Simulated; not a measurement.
# BaMn2Sb2 (I4/mmm): electronic structure

What is the electronic structure of BaMn2Sb2 (I4/mmm) at the cell found before?

Program: an electronic-structure code. Level of theory: DFT PBE, scalar-relativistic, plane waves, PAW. These are calculated values, not measurements.

**Experimental background.**

All values come from bulk crystals grown in Sn flux; those used in [2] were slightly Mn-deficient.

Single-crystal neutron diffraction at 6 K shows G-type antiferromagnetic order with k = (0,0,0): each Mn moment is antiparallel to its nearest Mn neighbours, both in the ab plane and along c [2]. The ordered moment is 3.83 ± 0.03 μB per Mn and points along c [2]. The anisotropy of the magnetic susceptibility had independently indicated collinear order with the same moment direction [1].

Single-crystal X-ray diffraction at room temperature gives a = 4.397 ± 0.004 Å and c = 14.33 ± 0.02 Å for the conventional cell [1]. Neutron diffraction at 6 K gives c = 14.28 Å and an Mn–Sb distance of 2.753 Å [2]. The shorter c at 6 K has the sign expected from thermal contraction.

The Néel temperature is 450 ± 5 K from the peak in the temperature derivative of the in-plane susceptibility [1], and about 441 K from the sudden rise of the (101) neutron intensity [2]. The two values rest on different criteria.

The heat capacity at 300 K is 127 J/(mol K), which the source finds consistent with the Dulong–Petit value [2]. The T³ term at low temperature gives Debye temperatures of 202 ± 1 K [1] and 207 K [2]. Both assume that this term comes from the lattice alone; any spin-wave contribution would make the true lattice value higher.

In-plane conductivity above 180 K, fitted with a constant plus a term in exp(−Δ/2k_BT), gives Δ = 0.411 eV, from which the compound is inferred to be a semiconductor [2]. This is a transport gap (the activation energy is Δ/2) and equals the band gap only if conduction is intrinsic.

The Sommerfeld coefficients disagree most: 0.01 ± 0.01 mJ/(mol K²) [1] against 6.4 ± 0.1 mJ/(mol K²), which the source ascribes to probable impurity states [2]. The first, zero within its error, is the one to compare with a gapped ideal crystal.

Sources

[1] "Antiferromagnetism in semiconducting SrMn2Sb2 and BaMn2Sb2 single crystals" (2017, arXiv:1710.05976)
[2] "Structure-Property Relationship in Layered BaMn2Sb2 and Ba2Mn3Sb2O2" (2019, arXiv:1901.01320)

Compared below:

“Structure-Property Relationship in Layered BaMn2Sb2 and Ba2Mn3Sb2O2”, 2019, arxiv:1901.01320 reports, for a bulk crystal of BaMn2Sb2: lattice constant c 14.28 Å at 6 K; band gap 0.411 eV (from transport).

How close the calculation comes is told below.

## 1. The system as given

The structure is tetragonal, space group I4/mmm (No. 139). The conventional cell has a = 4.381 Å, b = 4.381 Å, c = 14.107 Å, α = 90.00°, β = 90.00°, γ = 90.00°. Around Ba (site symmetry 4/mmm) lie 8 Sb at 3.65 Å and 8 Mn at 4.15 Å. Around Mn (site symmetry -4m2) lie 4 Sb at 2.71 Å and 4 Mn at 3.10 Å. Around Sb (site symmetry 4mm) lie 4 Mn at 2.71 Å.

Coordinates:

```xyz
5
Lattice="-2.1904 2.1904 7.0537 2.1904 -2.1904 7.0537 2.1904 2.1904 -7.0537" Properties=species:S:1:pos:R:3 pbc="T T T"
Ba    0.0000    0.0000    0.0000
Mn    0.0000    2.1904    3.5269
Mn    2.1904    0.0000    3.5269
Sb    0.0000    0.0000    5.1188
Sb    0.0000    0.0000    8.9886
```

The moments start at Mn 4.07, -4.07 μB.

## 2. A single point with the electronic structure

Contents of input.yaml:

```yaml
crystal:
  lattice:
    - [-2.1903689229, 2.1903689229, 7.0537003256]
    - [2.1903689229, -2.1903689229, 7.0537003256]
    - [2.1903689229, 2.1903689229, -7.0537003256]
  atoms:
    - { symbol: Ba, position: [0.0, 0.0, 0.0] }
    - { symbol: Mn, position: [0.75, 0.25, 0.5], spin: 4.07 }
    - { symbol: Mn, position: [0.25, 0.75, 0.5], spin: -4.07 }
    - { symbol: Sb, position: [0.3628441186, 0.3628441186, 0.0] }
    - { symbol: Sb, position: [0.6371558814, 0.6371558814, 0.0] }
basis:
  ecutwfc: 420
  ecutrho_ratio: 4
kpoints:
  mp_grid: { grid: [12, 12, 12] }
  band_path:
    path:
      - [[0.0, 0.0, 0.0], [0.0, 0.0, 0.5], [0.25, 0.25, 0.25], [0.0, 0.5, 0.0], [0.0, 0.0, 0.0], [0.5, 0.5, -0.5], [0.27410685, 0.72589315, -0.27410685]]
      - [[-0.27410685, 0.27410685, 0.27410685], [0.0, 0.0, 0.0]]
      - [[0.0, 0.0, 0.5], [-0.04821371, 0.04821371, 0.5]]
      - [[0.5, 0.5, -0.04821371], [0.5, 0.5, -0.5]]
    npoints: 14
hamiltonian:
  xc: pbe
scf:
  occupations: { method: gaussian, width: 0.05 }
  lower_state_search: "off"
  n_extra_bands: 26
output:
  forces: true
  stress: true
  eigenvalues: true
  populations: true
  dos: { projected: true, de: 0.02, nscf_kmesh: { grid: [18, 18, 18] } }
  bader: true
magnetization:
  spin_polarized: true
checkpoint:
  read: start.run
  write: ck
  compress: false
  write_wavefunctions: false
  write_every: 100000
```

start.run is the folder with the converged state of an earlier run on this cell.

Launch:

```bash
$ dft run input.yaml --threads 4 --pin off --max-ram 10240MiB --backend cpu --events-out ev --progress --plain --runs-dir out
```

The program printed:

```text
Warning: checkpoint.read: spin seed differs: saved a66fb5fde9e3…, current af9e3e57064c…; the loaded state replaces the seed-built initial guess (but the starting_ns of a DFT+U solve that opens without the state's occupation matrices), so the run may converge into the producing seed's basin, or, where the symmetry group that follows from this deck's starting moments and starting_ns does not hold the saved magnetisation, lose that magnetisation at its first build. Where atoms have moved since the state was saved, this difference can also decide whether moments are moved with them. A self-consistent run of this deck without the state starts from its starting moments and, under a DFT+U term, its starting_ns
Warning: RAYON_NUM_THREADS=4 ignored (pool sized by the plan → 4); use --threads N
basis.fft_grid_basis auto: the FFT boxes are laid along the combinations [[1, 0, 1], [0, 1, 1], [0, 0, 1]] of the cell's own vectors, 4.381, 4.381 and 7.704 Å long. The dense box has 30×30×54 points. Along the cell's own vectors, as sized, it would have 54×54×54, 3.24 times as many. Of the 8 symmetry operations that the crystal satisfies within crystal.symmetry.tolerance (time reversal apart; of a slab, those that keep its plane) the dense box along the cell's own vectors carries 8, and the one as laid loses 6 of those. basis.fft_grid_basis: typed keeps the cell's own vectors: state it where this run's energies or levels are differenced outside the engine with another run's, or held beside a run that keeps those vectors.
scf.n_extra_bands = 26 over 35 filled bands (N_el = 70.0): the run solves 61 bands
Engine: dft, aarch64-unknown-linux-gnu
Pseudopotentials: kind: paw
Pseudopotential: Ba, paw, valence charge 10, recommended cutoff 420 eV (normal), Ba.paw
Pseudopotential: Mn, paw, valence charge 15, recommended cutoff 420 eV (normal), Mn.paw
Pseudopotential: Sb, paw, valence charge 15, recommended cutoff 420 eV (normal), Sb.paw
Functional definition: PBE
  parameter kappa = 0.804
  parameter beta = 0.06672455060314922
  exchange = pbe_x(kappa = kappa, mu = beta*pi^2/3)
  correlation = pbe_c(beta = beta)
Crystal: 5 atoms, lattice volume = 135.367 Å³
Basis set: ecut = 420 eV, 2695 PW (Γ), FFT grids on a1+a3, a2+a3, a3, exchange–correlation on 60×60×108 points (8 copies of the dense FFT grid, shifted against one another)
Bands: 61, of which v1, the nominal top of the filled ones, is band 35 counted from 1 (34 counted from 0)
Symmetry: 8 space group operations
Space group: I-4m2 (ITA 119), of the structure as read, at distance tolerance 5.1e-5 Å
Magnetic group: BNS 139.538 (UNI 1198), of the structure as read, at distance tolerance 5.1e-5 Å
k-points: 163 of 1728 (time reversal used)
Non-local potential: Ba, projectors of the file, l = 0: 3, l = 1: 2, l = 2: 2, l = 3: 2
Non-local potential: Mn, projectors of the file, l = 0: 3, l = 1: 2, l = 2: 3, l = 3: 1
Non-local potential: Sb, projectors of the file, l = 0: 2, l = 1: 2, l = 2: 2, l = 3: 2
PAW form: soft (Blöchl's): semilocal exchange-correlation on the pseudo side does not see the compensation charge
PAW one-centre angular grid: Ba, 194 points (default); XC on 64 Gauss nodes
PAW one-centre angular grid: Mn, 590 points (default); XC on 64 Gauss nodes
PAW one-centre angular grid: Sb, 590 points (default); XC on 64 Gauss nodes
Initial density: read from a saved state, or passed on in memory by an earlier SCF of this step, an earlier step, the calling program or the single point that the run made first
Stability of the state it starts from, as read at its close in the collinear treatment: not read negative (Ritz values of 1 − χ₀K, real part plus size of imaginary part, from 1.0 to 1.2, by its mixing steps under the symmetry group of the SCF that read it); its run was given moments
Starting moments: Σ|m| = 8.14 μB on 2 of 5 sites; this step starts from the density that it was given
Initial wavefunctions: pseudopotential atomic-orbital guess
Functional: x = pbe(κ = 0.804, μ = 0.2195149727645171), c = pbe(β = 0.06672455060314922)
iter 1 solved again at ethr=1.68e-5 eV; its pass at ethr=3.10e-3 eV (dr2=1.17e-2 eV) is discarded
SCF iter   1: F=—  HF=-26718.268181 eV  |F-HF|=—  |Δ(HF+E_count)|=         —  Δρ=1.67e-6 (↑1.63e-6 ↓1.67e-6)  dr2=1.71e-8  dr2_m=1.69e-10  M=-0.000 μB ∫|m|=8.252 μB  β_m=0.30  ethr=1.68e-5  ⟨swp⟩=6.2  Hψ=155076  notcnv=0  defer=8
eigensolver tolerance schedule: the retry pair's looser diagonalisation over-reported the residual by 687315.30 of it (diagonalisation noise at an unbounded share of the residual, at the tolerance the schedule requests for it); recorded, not acted on — ethr = c·dr2/N_el stays at c = 1.0e-1
preconditioner: auto → Resta (q_TF=auto, 2.444 Å⁻¹)  ε∞=3.9  [insulator: Δε(μ)=0.171 eV  Ē_g=10.614 eV  σ=0.050 eV  W_gap=0.98  n_scr=32 (ndim 8)  ℏωp=18.1 eV  f_vac=0.000  D(μ)=0.01/eV (n_scr^D=0)  ε∞_Penn≈3.9]
spin=Collinear: Resta preconditioning applied to the charge; magnetization (m = ρ↑ − ρ↓) channel mixes plain (no charge-response kernel on spin).
SCF iter   2: F=—  HF=-26718.268181 eV  |F-HF|=—  |Δ(HF+E_count)|=   1.69e-7  Δρ=6.08e-7 (↑6.01e-7 ↓6.08e-7)  dr2=2.83e-9  dr2_m=8.03e-11  M=-0.000 μB ∫|m|=8.252 μB  β_m=0.26  ethr=2.44e-11  ⟨swp⟩=10.9  Hψ=114832  notcnv=0
SCF iter   3: F=-26718.268181 eV  HF=-26718.268181 eV  |F-HF|=1.05e-9  |Δ(HF+E_count)|=  5.09e-10  Δρ=4.34e-7 (↑4.29e-7 ↓4.34e-7)  dr2=1.23e-9  dr2_m=3.08e-11  M=0.000 μB ∫|m|=8.252 μB  ethr=4.05e-12  ⟨swp⟩=1.0  Hψ=41451  notcnv=0
SCF 1 converged in 3 iterations: F = -26718.268181 eV  dr2 = 1.23e-9
NSCF: frozen V_eff on 130 k-points
NSCF: frozen V_eff on 480 k-points
SCF converged after 3 iterations
Magnetization: 0.0000 μB (35.0000 up, 35.0000 down)
Absolute magnetization: 8.2601 μB (∫|ρ↑−ρ↓|, with the PAW one-centre terms)
Spin contamination: 4.1063 ħ² per cell (⟨S²⟩ above its minimum at these occupations)
Per-site moments (μB) at R_I (Å): [(-9.880599790182864e-9, 1.5065751589869993), (3.6980340586675347, 1.1169522053727534), (-3.698034044235192, 1.1169522053727534), (-2.7256101152711245e-10, 1.1169522053727534), (-2.725611779847761e-10, 1.1169522053727534)]
Free energy (F): -26718.268181 eV
Harris-Foulkes:  -26718.268181 eV  (|F-HF|=1.05e-9)
Internal energy: -26718.268172 eV  (E = F + TS)
E sigma→0 (E₀):  -26718.268177 eV
Entropy (-TS):   -0.000009 eV (-0.002 meV/atom)
Fermi energy:    10.467679 eV
--- Per-component energies (eV) ---
  E_band       = -960.508311
  E_kinetic    = 1187.755121
  E_local      = -9756.734555  (includes V_loc(G=0)·N_el)
  E_nonlocal   = 1281.335562
  E_hartree    = 4293.104669
  E_xc         = -669.621365
  E_vxc        = -615.666712  (∫ρ·V_xc dr)
  E_paw        = -16989.772952  (= ΣΔE_a)
  E_vpaw       = -1643.408893  (= ΣTr[D̂ρ^β])
  E_aug_tail   = -0.000024  (compensation charges beyond the density's cutoff)
  E_ewald      = -6064.334629
  E_smearing   = -0.000009  (= −TS)
  E_closure    = 0.000000  (closes the sum)
  Σ components = -26718.268181   (vs F -26718.268181, Δ=0.00e0)
--- Forces (eV/Å), atoms counted from 1 ---
  atom   1  Ba     0.00000000     0.00000000     0.00000000
  atom   2  Mn     0.00000000     0.00000000    -0.00000000
  atom   3  Mn    -0.00000000     0.00000000    -0.00000000
  atom   4  Sb    -0.00000000     0.00000000     0.00083641
  atom   5  Sb     0.00000000     0.00000000    -0.00083641
  max |Σ_I F_I| component: 2.80e-17 eV/Å
--- Stress (GPa, compression-positive) ---
        0.003204       0.000000      -0.000000
        0.000000       0.003204       0.000000
       -0.000000       0.000000       0.037873
  P = ⅓ Tr σ = 0.0148 GPa (0.148 kbar)
--- Band table (eV; the first three rows and the last of 326) ---
  k-point 0 ↑: bands = ["-70.7850", "-66.8315", "-39.5888", "-39.5121", "-39.5121", "-35.6695", "-35.6515", "-35.6515", "-17.9490", "-17.9370", "-17.9370", "-17.9317", "-17.9294", "-17.9264", "-17.9264", "-17.9114", "-17.9099", "-17.9098", "-17.9038", "-3.2270", "-3.0601", "-3.0601", "0.0958", "1.5701", "5.7415", "7.2078", "7.2078", "7.2258", "7.7259", "8.0088", "8.5938", "8.5938", "10.1791", "10.1791", "10.3805", "10.8231", "10.8694", "11.5911", "12.4716", "12.6871", "12.6871", "12.7296", "13.7538", "14.0269", "14.3396", "14.5406", "14.5406", "14.6291", "16.6050", "16.9394", "16.9394", "17.2251", "17.2716", "17.5567", "17.5567", "17.6259", "17.7914", "17.7914", "17.8282", "19.4126", "19.4126"]
  k-point 1 ↑: bands = ["-70.7850", "-66.8315", "-39.5888", "-39.5121", "-39.5121", "-35.6695", "-35.6515", "-35.6515", "-17.9580", "-17.9370", "-17.9333", "-17.9310", "-17.9292", "-17.9263", "-17.9201", "-17.9113", "-17.9100", "-17.9089", "-17.9036", "-3.2142", "-3.0958", "-3.0797", "0.1936", "1.5590", "5.8551", "7.1149", "7.2038", "7.2784", "7.6716", "7.9704", "8.4331", "8.5753", "9.8722", "9.8977", "10.3764", "10.9562", "11.0234", "11.5947", "12.2117", "12.4854", "12.8171", "13.1688", "13.9516", "14.1028", "14.1865", "14.4931", "14.6896", "15.4452", "16.2460", "16.4163", "16.6786", "17.0752", "17.3098", "17.4160", "17.4401", "17.6334", "18.0126", "18.0895", "18.2069", "18.7766", "19.4351"]
  k-point 2 ↑: bands = ["-70.7850", "-66.8315", "-39.5888", "-39.5122", "-39.5121", "-35.6694", "-35.6516", "-35.6515", "-17.9675", "-17.9370", "-17.9326", "-17.9302", "-17.9284", "-17.9262", "-17.9165", "-17.9105", "-17.9103", "-17.9031", "-17.8982", "-3.1810", "-3.1784", "-3.1328", "0.4502", "1.5403", "6.1154", "6.8889", "7.2368", "7.3352", "7.3878", "7.9098", "8.2759", "8.4771", "9.4117", "9.4515", "10.3342", "10.9786", "11.2203", "11.6163", "11.8418", "12.5396", "13.0065", "13.3002", "13.9812", "14.0095", "14.2577", "15.2517", "15.2813", "15.4088", "16.0950", "16.1426", "16.6449", "16.6494", "17.3590", "17.5063", "17.7120", "18.0287", "18.1489", "18.3586", "18.4640", "18.5848", "19.4257"]
  k-point 162 ↓: bands = ["-70.7850", "-66.8315", "-39.5888", "-39.5121", "-39.5121", "-35.6695", "-35.6514", "-35.6514", "-17.9493", "-17.9372", "-17.9372", "-17.9317", "-17.9295", "-17.9261", "-17.9261", "-17.9112", "-17.9101", "-17.9096", "-17.9037", "-3.2539", "-3.0601", "-3.0601", "0.5473", "0.9732", "6.5413", "6.9159", "7.1635", "7.1635", "7.7263", "8.5892", "8.6840", "8.6840", "8.9984", "10.1922", "10.1922", "10.6512", "10.6774", "11.5933", "11.8880", "12.5809", "12.5809", "13.5276", "14.0815", "14.3169", "14.5425", "15.1347", "15.1347", "15.2047", "15.2939", "15.4096", "15.4096", "17.2535", "17.5457", "17.5484", "17.5484", "18.1217", "18.2248", "18.2248", "18.4900", "20.7110", "21.1258"]
--- Löwdin populations: 5 sites ---
  site symbol       q [e]    m [muB]
     0     Ba      8.4208    -0.0000
     1     Mn     14.3312     3.9373
     2     Mn     14.3312    -3.9373
     3     Sb     16.0857     0.0000
     4     Sb     16.0857     0.0000
  spilling = 0.010650 (of n_electrons = 70.000000)
--- Bader charges: 5 sites ---
  site symbol  charge [e]  shift [e]    m [muB]
     0     Ba      1.2793     0.0000     0.0000
     1     Mn      0.4810     0.0009     3.9060
     2     Mn      0.4810     0.0009    -3.9060
     3     Sb     -1.1207     0.0009     0.0000
     4     Sb     -1.1207     0.0009     0.0000
  estimated error of the sums over rays = 4.6e-4 e
```

Wall time 6.4 min (4 threads of Arm Neoverse V1, shared host); peak memory 4 GiB.

Read off: volume 27.073 Å³/atom, pressure 0.01 GPa, gap on the mesh 0.17 eV, moments in the atoms' spheres Mn 3.70, -3.70 μB.

Levels next to the Fermi level at the named points, in eV from the valence-band top:

| point | filled | empty |
| --- | --- | --- |
| Γ ↑ | -0.21 -0.21 -0.01 | 0.44 0.48 1.20 |
| X ↑ | -1.85 -1.82 -1.16 | 0.21 0.63 1.03 |
| P ↑ | -1.99 -1.74 -1.27 | 0.46 0.47 0.99 |
| N ↑ | -1.14 -0.76 -0.72 | 0.54 0.93 1.15 |
| M ↑ | -1.39 -0.19 -0.19 | 0.26 0.29 1.21 |
| S ↑ | -1.23 -0.73 -0.62 | 0.60 0.92 1.10 |
| S0 ↑ | -1.23 -0.73 -0.62 | 0.60 0.92 1.10 |
| R ↑ | -1.83 -1.83 -1.20 | 0.25 0.64 1.04 |
| G ↑ | -1.83 -1.83 -1.20 | 0.25 0.64 1.04 |
| Γ ↓ | -0.21 -0.21 -0.01 | 0.44 0.48 1.20 |
| X ↓ | -1.85 -1.82 -1.16 | 0.21 0.63 1.03 |
| P ↓ | -1.99 -1.74 -1.27 | 0.46 0.47 0.99 |
| N ↓ | -1.14 -0.76 -0.72 | 0.54 0.93 1.15 |
| M ↓ | -1.39 -0.19 -0.19 | 0.26 0.29 1.21 |
| S ↓ | -1.23 -0.73 -0.62 | 0.60 0.92 1.10 |
| S0 ↓ | -1.23 -0.73 -0.62 | 0.60 0.92 1.10 |
| R ↓ | -1.83 -1.83 -1.20 | 0.25 0.64 1.04 |
| G ↓ | -1.83 -1.83 -1.20 | 0.25 0.64 1.04 |

Highest filled and lowest empty level along the path:

| distance (1/Å) | highest filled (eV) | lowest empty (eV) |
| --- | --- | --- |
| 0.00 | -0.01 | 0.44 |
| 0.36 | -0.06 | 0.58 |
| 0.72 | -0.45 | 0.31 |
| 1.03 | -1.16 | 0.21 |
| 1.11 | -1.20 | 0.28 |
| 1.19 | -1.26 | 0.39 |
| 1.34 | -1.15 | 0.47 |
| 1.60 | -0.79 | 0.59 |
| 1.85 | -0.74 | 0.57 |
| 2.11 | -0.66 | 0.60 |
| 2.38 | -0.24 | 0.69 |
| 2.65 | -0.01 | 0.44 |
| 2.83 | -0.17 | 0.22 |
| 2.99 | -0.20 | 0.16 |
| 3.15 | -0.19 | 0.26 |
| 3.38 | -0.24 | 0.51 |
| 3.61 | -0.39 | 0.84 |
| 3.80 | -0.62 | 0.60 |
| 4.08 | -0.47 | 0.62 |
| 4.36 | -0.09 | 0.64 |
| 4.58 | -1.16 | 0.21 |
| 4.62 | -1.16 | 0.21 |
| 4.65 | -1.18 | 0.23 |
| 4.68 | -1.20 | 0.25 |
| 5.01 | -1.12 | 0.66 |
| 5.34 | -0.33 | 0.63 |

States per cell in windows of 1 eV (zero at the valence-band top), total and by projection:

| from | to | up | down | Mn 3d | Sb 5p |
| --- | --- | --- | --- | --- | --- |
| -7 | -6 | 0.00 | 0.00 | 0.00 | 0.00 |
| -6 | -5 | 0.00 | 0.00 | 0.00 | 0.00 |
| -5 | -4 | 1.12 | 1.12 | 0.40 | 1.24 |
| -4 | -3 | 2.91 | 2.91 | 3.13 | 2.21 |
| -3 | -2 | 3.16 | 3.16 | 4.26 | 1.63 |
| -2 | -1 | 2.36 | 2.36 | 2.14 | 2.12 |
| -1 | 0 | 1.44 | 1.44 | 1.35 | 1.26 |
| 0 | 1 | 2.12 | 2.12 | 2.86 | 0.24 |
| 1 | 2 | 2.83 | 2.83 | 3.75 | 0.76 |
| 2 | 3 | 1.54 | 1.54 | 0.81 | 0.37 |
| 3 | 4 | 2.66 | 2.66 | 0.50 | 0.29 |

Below -7 eV the file holds 3.8 more states, down to its end at -10 eV.

The projection uses the shells of the potentials' files: it has no valence p orbitals on Ba, Mn, nor d on Ba, so such weight is missing from the shares.

Spin moments on the atoms, as numbers (put along z; the direction is arbitrary without spin–orbit coupling):

| atom | x (μB) | y (μB) | z (μB) |
| --- | --- | --- | --- |
| Mn2 | 0.00 | 0.00 | 3.70 |
| Mn3 | 0.00 | 0.00 | -3.70 |

## 3. Summary of results

| quantity | value |
| --- | --- |
| pressure | 0.01 GPa |
| gap | 0.16 eV on the path, indirect |
| spin moments in spheres | Mn 3.70, -3.70 μB |
| Bader charges | Ba +1.28; Mn +0.48; Sb -1.12 e |

What this shows: Only this one magnetic order is considered here. The valence top lies between Γ and X and the conduction bottom between Γ and M, 0.16 eV higher: an indirect gap; the top 0.3 eV of the valence band is led by Mn 3d (57 % of the projected weight, then Sb 5p with 42 %), the lowest 0.3 eV of the conduction band by Mn 3d (84 % of the projected weight). Bader charges of up to 1.3 e point to polar bonding. The Bader partition leaves Ba most positive, at +1.28 e. Against the measured lattice constant c of BaMn2Sb2, 14.28 Å (6 K; “Structure-Property Relationship in Layered BaMn2Sb2 and Ba2Mn3Sb2O2”, 2019, arxiv:1901.01320), the calculated 14.107 Å is off by -1.2 %. Measured gap of BaMn2Sb2: 0.411 eV (from transport; “Structure-Property Relationship in Layered BaMn2Sb2 and Ba2Mn3Sb2O2”, 2019, arxiv:1901.01320). This calculation gives 0.16 eV (-60.8 %). 
